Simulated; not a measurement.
# Ge2Sb3O: one candidate of a structure search

Where does this trial cell of Ge2Sb3O go when cell and atoms are let free?

Program: an electronic-structure code. Level of theory: DFT PBE, scalar-relativistic, plane waves, PAW. These are calculated values, not measurements.

## Step 1: The structure to begin with

The structure is tetragonal, space group P4/mmm (No. 123). Conventional cell: a = 3.513 Å, b = 3.513 Å, c = 10.502 Å, α = 90.00°, β = 90.00°, γ = 90.00°. Around Ge (site symmetry 4mm) lie 8 Sb at 2.94 to 3.03 Å and 1 Ge at 3.48 Å and 1 O at 3.51 Å. Sb (site symmetry 4mm) is surrounded by 4 Ge at 2.94 Å and 4 O at 3.15 Å and 1 Sb at 3.32 Å. Sb (site symmetry 4/mmm) is surrounded by 8 Ge at 3.03 Å and 2 Sb at 3.32 Å. Around O (site symmetry 4/mmm) lie 8 Sb at 3.15 Å and 2 Ge at 3.51 Å.

As a file:

```cif
data_structure
_symmetry_space_group_name_H-M 'P4/mmm'
_symmetry_Int_Tables_number 123
_cell_length_a 3.5126
_cell_length_b 3.5126
_cell_length_c 10.5016
_cell_angle_alpha 90.000
_cell_angle_beta 90.000
_cell_angle_gamma 90.000
_cell_volume 129.57
loop_
_atom_site_label
_atom_site_type_symbol
_atom_site_symmetry_multiplicity
_atom_site_Wyckoff_symbol
_atom_site_fract_x
_atom_site_fract_y
_atom_site_fract_z
_atom_site_occupancy
Ge1 Ge 2 g 0.00000 0.00000 0.33426 1
Sb1 Sb 2 h 0.50000 0.50000 0.18374 1
Sb2 Sb 1 d 0.50000 0.50000 0.50000 1
O1 O 1 a 0.00000 0.00000 0.00000 1
```

The cell is invented: species swapped into a database cell of Al3Ni2Pt (P4/mmm, No. 123), with Sb on the Al sites, Ge on the Ni sites and O on the Pt sites. Its size is a rough estimate.

## Step 2: Probe: one point on a coarse mesh

The input, input.yaml:

```yaml
crystal:
  lattice:
    - [3.51258463, 0.0, 0.0]
    - [0.0, 3.51258463, 0.0]
    - [0.0, 0.0, 10.5016032]
  atoms:
    - { symbol: Ge, position: [0.0, 0.0, 0.33426499] }
    - { symbol: Ge, position: [0.0, 0.0, 0.66573501] }
    - { symbol: Sb, position: [0.5, 0.5, 0.183745] }
    - { symbol: Sb, position: [0.5, 0.5, 0.5] }
    - { symbol: Sb, position: [0.5, 0.5, 0.816255] }
    - { symbol: O, position: [0.0, 0.0, 0.0] }
basis:
  ecutwfc: 420
kpoints:
  mp_grid: { grid: [6, 6, 2] }
hamiltonian:
  xc: pbe
scf:
  occupations: { method: gaussian, width: 0.1 }
  lower_state_search: "off"
output:
  forces: true
  stress: true
  eigenvalues: true
```

On the command line:

```console
$ dft run input.yaml --threads 1 --pin off --max-ram 2048MiB --backend cpu --events-out ev --progress --plain --runs-dir out
```

The log of the run (excerpt; [...] marks lines left out):

```text
[...]
SCF converged after 9 iterations
Free energy (F): -28605.840276 eV
[...]
E sigma→0 (E₀):  -28605.828151 eV
Entropy (-TS):   -0.024250 eV (-4.042 meV/atom)
Fermi energy:    10.424035 eV
[...]
--- Forces (eV/Å), atoms counted from 1 ---
  atom   1  Ge     0.00000000     0.00000000    -0.20773980
  atom   2  Ge     0.00000000     0.00000000     0.20773980
  atom   3  Sb    -0.00000000     0.00000000    -1.94940883
  atom   4  Sb     0.00000000     0.00000000     0.00000000
  atom   5  Sb     0.00000000     0.00000000     1.94940883
  atom   6  O     -0.00000000     0.00000000     0.00000000
[...]
--- Stress (GPa, compression-positive) ---
       -0.133770       0.000000       0.000000
        0.000000      -0.133770       0.000000
        0.000000       0.000000       0.930359
  P = ⅓ Tr σ = 0.2209 GPa (2.209 kbar)
--- Band table (eV; the first three rows and the last of 20) ---
[...]
```

It took 8.5 s on 1 thread of Arm Neoverse V1, shared host; peak memory 0.42 GiB.

From the probe: pressure 0.2 GPa, largest force 1.95 eV/Å, gap on this mesh none (metal). A guess like this is first relaxed loosely on the coarse mesh.

## Step 3: Coarse relaxation

input.yaml: that of step 2 with these lines changed.

```diff
@@ -25 +25,6 @@
   eigenvalues: true
+relax:
+  adjacent_minimum: "off"
+  f_tol: 0.04
+  max_steps: 70
+  cell: { stress_tol: 0.4 }
```

On the command line:

```console
$ dft run input.yaml --threads 1 --pin off --max-ram 2048MiB --backend cpu --events-out ev --progress --plain --runs-dir out
```

The log of the run:

```text
Warning: RAYON_NUM_THREADS=1 ignored (pool sized by the plan → 1); use --threads N
Engine: dft, aarch64-unknown-linux-gnu
Pseudopotentials: kind: paw
Pseudopotential: Ge, paw, valence charge 14, recommended cutoff 420 eV (normal), Ge.paw
Pseudopotential: Sb, paw, valence charge 15, recommended cutoff 420 eV (normal), Sb.paw
Pseudopotential: O, paw, valence charge 6, recommended cutoff 420 eV (normal), O.paw
Functional definition: PBE
  parameter kappa = 0.804
  parameter beta = 0.06672455060314922
  exchange = pbe_x(kappa = kappa, mu = beta*pi^2/3)
  correlation = pbe_c(beta = beta)
Crystal: 6 atoms, lattice volume = 129.571 Å³
Basis set: ecut = 420 eV, 2535 PW (Γ), exchange–correlation on 48×48×144 points (8 copies of the dense FFT grid, shifted against one another)
Bands: 48, of which v1, the nominal top of the filled ones, is band 40 counted from 1 (39 counted from 0)
Symmetry: 16 space group operations
Space group: P4/mmm (ITA 123), of the structure as read, at distance tolerance 5.1e-5 Å
k-points: 20 of 72
Non-local potential: Ge, projectors of the file, l = 0: 2, l = 1: 2, l = 2: 3, l = 3: 1
Non-local potential: Sb, projectors of the file, l = 0: 2, l = 1: 2, l = 2: 2, l = 3: 2
Non-local potential: O, projectors of the file, l = 0: 2, l = 1: 2, l = 2: 1
PAW form: soft (Blöchl's): semilocal exchange-correlation on the pseudo side does not see the compensation charge
PAW one-centre angular grid: Ge, 590 points (default); XC on 64 Gauss nodes
PAW one-centre angular grid: Sb, 590 points (default); XC on 64 Gauss nodes
PAW one-centre angular grid: O, 110 points (default); XC on 64 Gauss nodes
Initial density: superposition of atomic densities (neutral atoms: chi_scale 0, normalization atom), corrected by the library's trained network
Initial wavefunctions: pseudopotential atomic-orbital guess
Functional: x = pbe(κ = 0.804, μ = 0.2195149727645171), c = pbe(β = 0.06672455060314922)
SCF iter   1: F=—  HF=-28605.846513 eV  |F-HF|=—  |Δ(HF+E_count)|=         —  Δρ=4.71e-3  dr2=4.63e-2  ethr=1.77e-3  ⟨swp⟩=7.4  Hψ=3717  notcnv=0
preconditioner: auto → Kerker (q_TF=auto, 2.512 Å⁻¹)  [metal: Δε(μ)=0.079 eV  Ē_g=8.138 eV  σ=0.100 eV  W_gap=0.42  n_scr=28 (ndim 8)  ℏωp=17.6 eV  f_vac=0.000  D(μ)=4.11/eV (n_scr^D=28)]
SCF iter   2: F=—  HF=-28605.841415 eV  |F-HF|=—  |Δ(HF+E_count)|=   5.10e-3  Δρ=2.38e-3  dr2=1.26e-2  ethr=5.86e-5  ⟨swp⟩=1.0  Hψ=1120  notcnv=0
SCF iter   3: F=—  HF=-28605.840533 eV  |F-HF|=—  |Δ(HF+E_count)|=   8.83e-4  Δρ=5.50e-4  dr2=5.36e-4  ethr=1.60e-5  ⟨swp⟩=2.4  Hψ=1219  notcnv=0
SCF iter   4: F=—  HF=-28605.840303 eV  |F-HF|=—  |Δ(HF+E_count)|=   2.30e-4  Δρ=2.81e-4  dr2=1.78e-4  ethr=6.79e-7  ⟨swp⟩=2.5  Hψ=1725  notcnv=0
SCF iter   5: F=—  HF=-28605.840269 eV  |F-HF|=—  |Δ(HF+E_count)|=   3.34e-5  Δρ=8.94e-5  dr2=1.83e-5  ethr=2.26e-7  ⟨swp⟩=3.0  Hψ=1793  notcnv=0
SCF iter   6: F=—  HF=-28605.840276 eV  |F-HF|=—  |Δ(HF+E_count)|=   7.19e-6  Δρ=4.02e-5  dr2=3.64e-6  ethr=2.31e-8  ⟨swp⟩=2.0  Hψ=1402  notcnv=0
SCF iter   7: F=—  HF=-28605.840276 eV  |F-HF|=—  |Δ(HF+E_count)|=   3.73e-7  Δρ=1.50e-5  dr2=6.64e-7  ethr=4.60e-9  ⟨swp⟩=2.0  Hψ=1688  notcnv=0
SCF iter   8: F=—  HF=-28605.840276 eV  |F-HF|=—  |Δ(HF+E_count)|=   6.30e-8  Δρ=6.53e-6  dr2=1.12e-7  ethr=8.41e-10  ⟨swp⟩=2.7  Hψ=1328  notcnv=0
SCF iter   9: F=-28605.840276 eV  HF=-28605.840276 eV  |F-HF|=5.30e-9  |Δ(HF+E_count)|=   1.55e-8  Δρ=1.48e-6  dr2=6.87e-9  ethr=1.27e-10  ⟨swp⟩=8.5  Hψ=3545  notcnv=0
SCF 1 converged in 9 iterations: F = -28605.840276 eV  dr2 = 6.87e-9
relax step   1: F+E_penalty+E_count = -28605.84027586 eV  Δ(F+E_penalty+E_count) = +0.000e0 eV  max|allowed force component| = 1.949e0 eV/Å  Δτ_max = 0.0000 Å  P = +0.221 GPa  Ω = 129.571 Å³  (9 SCF iters, dr2 threshold 1.00e-7 eV, accepted)
Crystal: 6 atoms, lattice volume = 128.832 Å³
Basis set: ecut = 420 eV, 2519 PW (Γ), exchange–correlation on 48×48×144 points (8 copies of the dense FFT grid, shifted against one another)
Initial density: handed on by an earlier stage of this run
Initial wavefunctions: those handed on with the density
iter 1 solved again at ethr=9.20e-5 eV; its pass at ethr=3.10e-3 eV (dr2=7.27e-2 eV) is discarded
SCF iter   1: F=—  HF=-28606.497357 eV  |F-HF|=—  |Δ(HF+E_count)|=         —  Δρ=6.64e-3  dr2=7.14e-2  ethr=9.20e-5  ⟨swp⟩=1.2  Hψ=4200  notcnv=0
preconditioner: auto → Kerker (q_TF=auto, 2.515 Å⁻¹)  [metal: Δε(μ)=0.031 eV  Ē_g=8.113 eV  σ=0.100 eV  W_gap=0.17  n_scr=28 (ndim 8)  ℏωp=17.6 eV  f_vac=0.000  D(μ)=3.27/eV (n_scr^D=18)]
SCF iter   2: F=—  HF=-28606.493979 eV  |F-HF|=—  |Δ(HF+E_count)|=   3.38e-3  Δρ=3.58e-3  dr2=2.09e-2  ethr=9.04e-5  ⟨swp⟩=1.0  Hψ=960  notcnv=0
SCF iter   3: F=—  HF=-28606.492506 eV  |F-HF|=—  |Δ(HF+E_count)|=   1.47e-3  Δρ=6.34e-4  dr2=1.39e-3  ethr=2.64e-5  ⟨swp⟩=2.0  Hψ=1045  notcnv=0
SCF iter   4: F=—  HF=-28606.492405 eV  |F-HF|=—  |Δ(HF+E_count)|=   1.01e-4  Δρ=1.76e-4  dr2=1.59e-4  ethr=1.76e-6  ⟨swp⟩=2.0  Hψ=1168  notcnv=0
SCF iter   5: F=—  HF=-28606.492389 eV  |F-HF|=—  |Δ(HF+E_count)|=   1.59e-5  Δρ=9.06e-5  dr2=3.40e-5  ethr=2.02e-7  ⟨swp⟩=2.0  Hψ=1435  notcnv=0
SCF iter   6: F=—  HF=-28606.492384 eV  |F-HF|=—  |Δ(HF+E_count)|=   5.39e-6  Δρ=3.82e-5  dr2=5.25e-6  ethr=4.31e-8  ⟨swp⟩=2.0  Hψ=1330  notcnv=0
SCF iter   7: F=—  HF=-28606.492383 eV  |F-HF|=—  |Δ(HF+E_count)|=   7.67e-7  Δρ=1.68e-5  dr2=9.18e-7  ethr=6.65e-9  ⟨swp⟩=2.0  Hψ=1410  notcnv=0
SCF iter   8: F=-28606.492383 eV  HF=-28606.492383 eV  |F-HF|=5.85e-9  |Δ(HF+E_count)|=   2.00e-8  Δρ=4.57e-6  dr2=3.53e-8  ethr=7.59e-10  ⟨swp⟩=4.8  Hψ=3165  notcnv=0
SCF 2 converged in 8 iterations: F = -28606.492383 eV  dr2 = 3.53e-8
relax step   2: F+E_penalty+E_count = -28606.49238292 eV  Δ(F+E_penalty+E_count) = -6.521e-1 eV  max|allowed force component| = 1.291e0 eV/Å  Δτ_max = 0.1950 Å  P = -2.041 GPa  Ω = 128.832 Å³  energy of the carried Pulay correction = +5.824e-4 eV  (8 SCF iters, dr2 threshold 6.00e-7 eV, accepted)
Crystal: 6 atoms, lattice volume = 123.666 Å³
Basis set: ecut = 420 eV, 2423 PW (Γ), exchange–correlation on 48×48×144 points (8 copies of the dense FFT grid, shifted against one another)
iter 1 solved again at ethr=4.95e-4 eV; its pass at ethr=3.10e-3 eV (dr2=3.91e-1 eV) is discarded
SCF iter   1: F=—  HF=-28606.973328 eV  |F-HF|=—  |Δ(HF+E_count)|=         —  Δρ=8.69e-3  dr2=3.90e-1  ethr=4.95e-4  ⟨swp⟩=1.1  Hψ=4621  notcnv=0
preconditioner: auto → Kerker (q_TF=auto, 2.532 Å⁻¹)  [metal: Δε(μ)=0.062 eV  Ē_g=22.158 eV  σ=0.100 eV  W_gap=0.34  n_scr=28 (ndim 8)  ℏωp=29.7 eV  f_vac=0.000  D(μ)=4.20/eV (n_scr^D=28)]
SCF iter   2: F=—  HF=-28606.959568 eV  |F-HF|=—  |Δ(HF+E_count)|=   1.38e-2  Δρ=4.90e-3  dr2=1.57e-1  ethr=4.94e-4  ⟨swp⟩=1.0  Hψ=960  notcnv=0
SCF iter   3: F=—  HF=-28606.947922 eV  |F-HF|=—  |Δ(HF+E_count)|=   1.16e-2  Δρ=1.02e-3  dr2=7.26e-3  ethr=1.98e-4  ⟨swp⟩=1.0  Hψ=960  notcnv=0
SCF iter   4: F=—  HF=-28606.947382 eV  |F-HF|=—  |Δ(HF+E_count)|=   5.41e-4  Δρ=4.67e-4  dr2=2.15e-4  ethr=9.19e-6  ⟨swp⟩=3.0  Hψ=1552  notcnv=0  defer=1
SCF iter   5: F=—  HF=-28606.947248 eV  |F-HF|=—  |Δ(HF+E_count)|=   1.34e-4  Δρ=2.32e-4  dr2=5.81e-5  ethr=2.72e-7  ⟨swp⟩=2.0  Hψ=1431  notcnv=0  defer=1
SCF iter   6: F=—  HF=-28606.947257 eV  |F-HF|=—  |Δ(HF+E_count)|=   9.06e-6  Δρ=5.33e-5  dr2=4.33e-6  ethr=7.35e-8  ⟨swp⟩=2.0  Hψ=1399  notcnv=0  defer=1
SCF iter   7: F=-28606.947258 eV  HF=-28606.947258 eV  |F-HF|=3.32e-8  |Δ(HF+E_count)|=   1.32e-6  Δρ=1.36e-5  dr2=2.68e-7  ethr=7.59e-10  ⟨swp⟩=7.8  Hψ=3851  notcnv=0
SCF 3 converged in 7 iterations: F = -28606.947258 eV  dr2 = 2.68e-7
relax step   3: F+E_penalty+E_count = -28606.94725800 eV  Δ(F+E_penalty+E_count) = -4.549e-1 eV  max|allowed force component| = 6.657e-1 eV/Å  Δτ_max = 0.1949 Å  P = -0.481 GPa  Ω = 123.666 Å³  energy of the carried Pulay correction = +4.746e-3 eV  (7 SCF iters, dr2 threshold 6.00e-7 eV, accepted)
[... 13 lines left out ...]
relax step   4: F+E_penalty+E_count = -28606.87777535 eV  Δ(F+E_penalty+E_count) = +6.948e-2 eV  max|allowed force component| = 1.795e0 eV/Å  Δτ_max = 0.1913 Å  P = +3.550 GPa  Ω = 120.361 Å³  energy of the carried Pulay correction = +7.501e-3 eV  (8 SCF iters, dr2 threshold 6.00e-7 eV, rejected (line search))
[... 14 lines left out ...]
relax step   5: F+E_penalty+E_count = -28607.09164057 eV  Δ(F+E_penalty+E_count) = -1.444e-1 eV  max|allowed force component| = 4.157e-1 eV/Å  Δτ_max = 0.0932 Å  P = -0.198 GPa  Ω = 123.614 Å³  energy of the carried Pulay correction = +4.789e-3 eV  (9 SCF iters, accepted)
[... 12 lines left out ...]
relax step   6: F+E_penalty+E_count = -28607.15092663 eV  Δ(F+E_penalty+E_count) = -5.929e-2 eV  max|allowed force component| = 2.337e-1 eV/Å  Δτ_max = 0.0879 Å  P = +0.765 GPa  Ω = 123.239 Å³  energy of the carried Pulay correction = +5.099e-3 eV  (7 SCF iters, dr2 threshold 6.00e-7 eV, accepted)
[... 11 lines left out ...]
relax step   7: F+E_penalty+E_count = -28607.17293076 eV  Δ(F+E_penalty+E_count) = -2.200e-2 eV  max|allowed force component| = 1.084e-1 eV/Å  Δτ_max = 0.0070 Å  P = +0.568 GPa  Ω = 123.329 Å³  energy of the carried Pulay correction = +5.024e-3 eV  (6 SCF iters, dr2 threshold 6.00e-7 eV, accepted)
[... 11 lines left out ...]
relax step   8: F+E_penalty+E_count = -28607.17796649 eV  Δ(F+E_penalty+E_count) = -5.036e-3 eV  max|allowed force component| = 3.767e-2 eV/Å  Δτ_max = 0.0385 Å  P = -0.289 GPa  Ω = 124.574 Å³  energy of the carried Pulay correction = +4.002e-3 eV  (6 SCF iters, dr2 threshold 6.00e-7 eV, accepted)
Basis set: ecut = 420 eV, 2477 PW (Γ), exchange–correlation on 48×48×160 points (8 copies of the dense FFT grid, shifted against one another)
Initial wavefunctions: pseudopotential atomic-orbital guess (no wavefunctions were taken with the density)
iter 1 solved again at ethr=2.88e-7 eV; its pass at ethr=3.10e-3 eV (dr2=2.28e-4 eV) is discarded
SCF iter   1: F=—  HF=-28607.172422 eV  |F-HF|=—  |Δ(HF+E_count)|=         —  Δρ=9.59e-4  dr2=3.94e-5  ethr=2.88e-7  ⟨swp⟩=3.0  Hψ=5819  notcnv=0
preconditioner: auto → Kerker (q_TF=auto, 2.529 Å⁻¹)  [metal: Δε(μ)=0.042 eV  Ē_g=8.403 eV  σ=0.100 eV  W_gap=0.23  n_scr=36 (ndim 8)  ℏωp=17.9 eV  f_vac=0.000  D(μ)=3.05/eV (n_scr^D=18)]
SCF iter   2: F=—  HF=-28607.177661 eV  |F-HF|=—  |Δ(HF+E_count)|=   5.24e-3  Δρ=4.88e-4  dr2=9.19e-6  ethr=4.98e-8  ⟨swp⟩=2.0  Hψ=1246  notcnv=0
SCF iter   3: F=—  HF=-28607.179396 eV  |F-HF|=—  |Δ(HF+E_count)|=   1.74e-3  Δρ=4.58e-5  dr2=2.36e-7  ethr=1.16e-8  ⟨swp⟩=2.0  Hψ=1245  notcnv=0
SCF iter   4: F=—  HF=-28607.179408 eV  |F-HF|=—  |Δ(HF+E_count)|=   1.20e-5  Δρ=6.99e-6  dr2=8.22e-8  ethr=2.99e-10  ⟨swp⟩=2.0  Hψ=1450  notcnv=0
SCF iter   5: F=—  HF=-28607.179408 eV  |F-HF|=—  |Δ(HF+E_count)|=   1.03e-8  Δρ=3.01e-6  dr2=2.38e-8  ethr=1.04e-10  ⟨swp⟩=2.0  Hψ=1195  notcnv=0
SCF iter   6: F=-28607.179408 eV  HF=-28607.179408 eV  |F-HF|=5.93e-10  |Δ(HF+E_count)|=   3.26e-9  Δρ=8.85e-7  dr2=1.85e-9  ethr=4.86e-12  ⟨swp⟩=3.3  Hψ=3334  notcnv=0
SCF 9 converged in 6 iterations: F = -28607.179408 eV  dr2 = 1.85e-9
relax step   9: F+E_penalty+E_count = -28607.17940787 eV  Δ(F+E_penalty+E_count) = -1.441e-3 eV  max|allowed force component| = 3.705e-2 eV/Å  Δτ_max = 0.0000 Å  P = -0.258 GPa  Ω = 124.574 Å³  stress off target by 3.34e-1 GPa  SCF on the basis re-selected at this cell (its energy is not comparable with the rows above)  (6 SCF iters)
basis re-selected at this cell: Δ(F+E_penalty+E_count) = -1.441e-3 eV, ΔP = +0.031 GPa vs the last step (what re-selecting the basis moved, of the pressure what is left beyond the Pulay correction that the steps carried, after the strain that the cell walked since its last selection, with what the two solves' SCF thresholds leave and, on support functions, any second-order correction that the steps lacked; it is no measure of the basis error at this ecutwfc). The dense FFT grid was sized anew with the basis: this SCF ran on 24×24×80 points, the steps before it on 24×24×72, so part of this shift can come from that change (see relax.cell in the input reference). This SCF's stress stands 3.34e-1 GPa from its target on what of the cell is left free (relax.cell.stress_tol is 4.00e-1 GPa) and its largest allowed force component is 3.71e-2 eV/Å (relax.f_tol is 4.00e-2 eV/Å): within both
SCF converged after 6 iterations
Free energy (F): -28607.179408 eV
Harris-Foulkes:  -28607.179408 eV  (|F-HF|=5.93e-10)
Internal energy: -28607.164180 eV  (E = F + TS)
E sigma→0 (E₀):  -28607.171794 eV
Entropy (-TS):   -0.015228 eV (-2.538 meV/atom)
Fermi energy:    11.353878 eV
--- Per-component energies (eV) ---
  E_band       = -651.595829
  E_kinetic    = 1009.738177
  E_local      = -8779.417708  (includes V_loc(G=0)·N_el)
  E_nonlocal   = 1960.883699
  E_hartree    = 3894.347807
  E_xc         = -639.645765
  E_vxc        = -510.810699  (∫ρ·V_xc dr)
  E_paw        = -17910.212727  (= ΣΔE_a)
  E_vpaw       = -2120.688043  (= ΣTr[D̂ρ^β])
  E_aug_tail   = 0.002894  (compensation charges beyond the density's cutoff)
  E_ewald      = -8142.860557
  E_smearing   = -0.015228  (= −TS)
  E_closure    = -0.000000  (closes the sum)
  Σ components = -28607.179408   (vs F -28607.179408, Δ=0.00e0)
--- Forces (eV/Å), atoms counted from 1 ---
  atom   1  Ge     0.00000000     0.00000000    -0.02159800
  atom   2  Ge     0.00000000     0.00000000     0.02159800
  atom   3  Sb     0.00000000     0.00000000     0.03705174
  atom   4  Sb     0.00000000    -0.00000000     0.00000000
  atom   5  Sb     0.00000000     0.00000000    -0.03705174
  atom   6  O      0.00000000     0.00000000     0.00000000
  max |Σ_I F_I| component: 6.31e-30 eV/Å
--- Stress (GPa, compression-positive) ---
       -0.333625       0.000000       0.000000
        0.000000      -0.333625       0.000000
        0.000000       0.000000      -0.106152
  P = ⅓ Tr σ = -0.2578 GPa (-2.578 kbar)
--- Band table (eV; the first three rows and the last of 20) ---
  k-point 0: bands = ["-18.2344", "-18.2237", "-18.2181", "-18.1435", "-18.1435", "-18.1299", "-18.1259", "-18.1001", "-18.1001", "-18.0946", "-18.0747", "-17.9914", "-17.9791", "-17.9603", "-17.9603", "-13.4268", "-13.4268", "-13.3995", "-13.3979", "-13.3951", "-13.3950", "-13.3918", "-13.3918", "-13.3908", "-13.3908", "-6.3805", "-1.3408", "-0.4717", "0.5032", "2.8422", "4.3578", "8.3881", "8.4991", "8.4991", "9.4608", "10.4791", "11.9895", "11.9895", "12.8736", "12.8736", "14.3284", "14.3284", "14.4428", "14.9752", "15.7433", "16.1180", "16.1180", "16.1776"]
  k-point 1: bands = ["-18.2344", "-18.2237", "-18.2181", "-18.1435", "-18.1435", "-18.1299", "-18.1259", "-18.1001", "-18.1001", "-18.0946", "-18.0747", "-17.9914", "-17.9790", "-17.9602", "-17.9602", "-13.4268", "-13.4268", "-13.3995", "-13.3979", "-13.3951", "-13.3950", "-13.3918", "-13.3918", "-13.3908", "-13.3908", "-6.3804", "-1.3876", "-0.3311", "0.4337", "2.5731", "4.9217", "7.5554", "8.5001", "8.5001", "9.3512", "11.9068", "11.9068", "12.0748", "12.7161", "13.1432", "13.1432", "14.0404", "14.0404", "15.8877", "16.1912", "16.1912", "16.2902", "16.6673"]
  k-point 2: bands = ["-18.2319", "-18.2066", "-18.2045", "-18.1506", "-18.1428", "-18.1353", "-18.1310", "-18.1056", "-18.0997", "-18.0882", "-18.0608", "-17.9968", "-17.9726", "-17.9666", "-17.9597", "-13.4212", "-13.4212", "-13.3974", "-13.3974", "-13.3967", "-13.3952", "-13.3950", "-13.3941", "-13.3914", "-13.3907", "-6.2636", "-0.9876", "-0.1016", "0.6756", "3.1469", "4.2053", "7.9508", "8.5530", "8.6493", "8.9260", "9.1106", "11.1412", "11.5339", "11.8266", "12.3382", "13.2139", "13.2197", "14.4474", "15.1722", "16.0135", "16.1259", "16.2780", "16.5419"]
  k-point 19: bands = ["-18.1949", "-18.1799", "-18.1717", "-18.1669", "-18.1669", "-18.1194", "-18.1194", "-18.1054", "-18.1021", "-18.0507", "-18.0398", "-17.9827", "-17.9827", "-17.9541", "-17.9356", "-13.4180", "-13.4179", "-13.4024", "-13.4024", "-13.4006", "-13.4006", "-13.3813", "-13.3798", "-13.3766", "-13.3766", "-5.6241", "3.0064", "3.8530", "4.6431", "4.7905", "4.9407", "5.7432", "5.7432", "6.6474", "6.6474", "8.3895", "8.6791", "8.6791", "8.8513", "8.8513", "9.2486", "11.0201", "11.6799", "12.1028", "12.3915", "12.3915", "13.0919", "13.0919"]
--- Relaxed structure (8 steps of the walk, 7 accepted, 1 SCFs on fresh bases) ---
  F+E_penalty+E_count = -28607.17940787 eV   max|allowed force component| = 3.705e-2 eV/Å   (the final SCF, on the basis selected at the relaxed cell)
  cell:  # Å, volume = 124.5736 Å³
    - [3.3319716757158524, -8.02137462922764e-34, 0.0]
    - [-7.35292674345867e-34, 3.3319716757158524, 0.0]
    - [0.0, 0.0, 11.220791195752573]
  atoms:
    - { symbol: Ge, position: [6.353930725823537e-35, 4.711903684318577e-36, 0.31425542515535493] }
    - { symbol: Ge, position: [6.353930725823537e-35, 1.1565581770600146e-35, 0.685744574844645] }
    - { symbol: Sb, position: [0.5, 0.5, 0.13013439434768026] }
    - { symbol: Sb, position: [0.5, 0.5, 0.5] }
    - { symbol: Sb, position: [0.5, 0.5, 0.8698656056523196] }
    - { symbol: O, position: [1.8133689936619973e-35, -8.995452488244559e-36, -1.3765544832691254e-19] }
```

Run time: 74 s. Hardware: 1 thread of Arm Neoverse V1, shared host; peak memory 0.44 GiB.

The steps of the relaxation:

| step | E - E(step 1) (eV/cell) | largest force component (eV/Å) | pressure (GPa) | volume (Å³) |
| --- | --- | --- | --- | --- |
| 1 | 0.0000 | 1.9494 | 0.22 | 129.57 |
| 2 | -0.6521 | 1.2913 | -2.04 | 128.83 |
| 3 | -1.1070 | 0.6657 | -0.48 | 123.67 |
| 4 | -1.0375 | 1.7953 | 3.55 | 120.36 |
| 5 | -1.2514 | 0.4157 | -0.20 | 123.61 |
| 6 | -1.3107 | 0.2337 | 0.76 | 123.24 |
| 7 | -1.3327 | 0.1084 | 0.57 | 123.33 |
| 8 | -1.3377 | 0.0377 | -0.29 | 124.57 |
| 9 | -1.3391 | 0.0371 | -0.26 | 124.57 |

Step 1 is the start. Step 9 repeats the geometry before it on a plane-wave basis chosen anew for that cell, so its energy need not be comparable with the rows above. Step 4 was tried and not accepted.

|  | before | after | change |
| --- | --- | --- | --- |
| a (Å) | 3.513 | 3.332 | -5.1 % |
| b (Å) | 3.513 | 3.332 | -5.1 % |
| c (Å) | 10.502 | 11.221 | +6.8 % |
| volume (Å³/atom) | 21.60 | 20.76 | -3.9 % |
| shortest distance (Å) | 2.944 | 2.772 | -5.9 % |
| space group (0.01 Å) | P4/mmm | P4/mmm | same |

The run keeps the 16 symmetry operations of the start, so it could not have lowered the symmetry.

(Continued in part 2 of 3.)
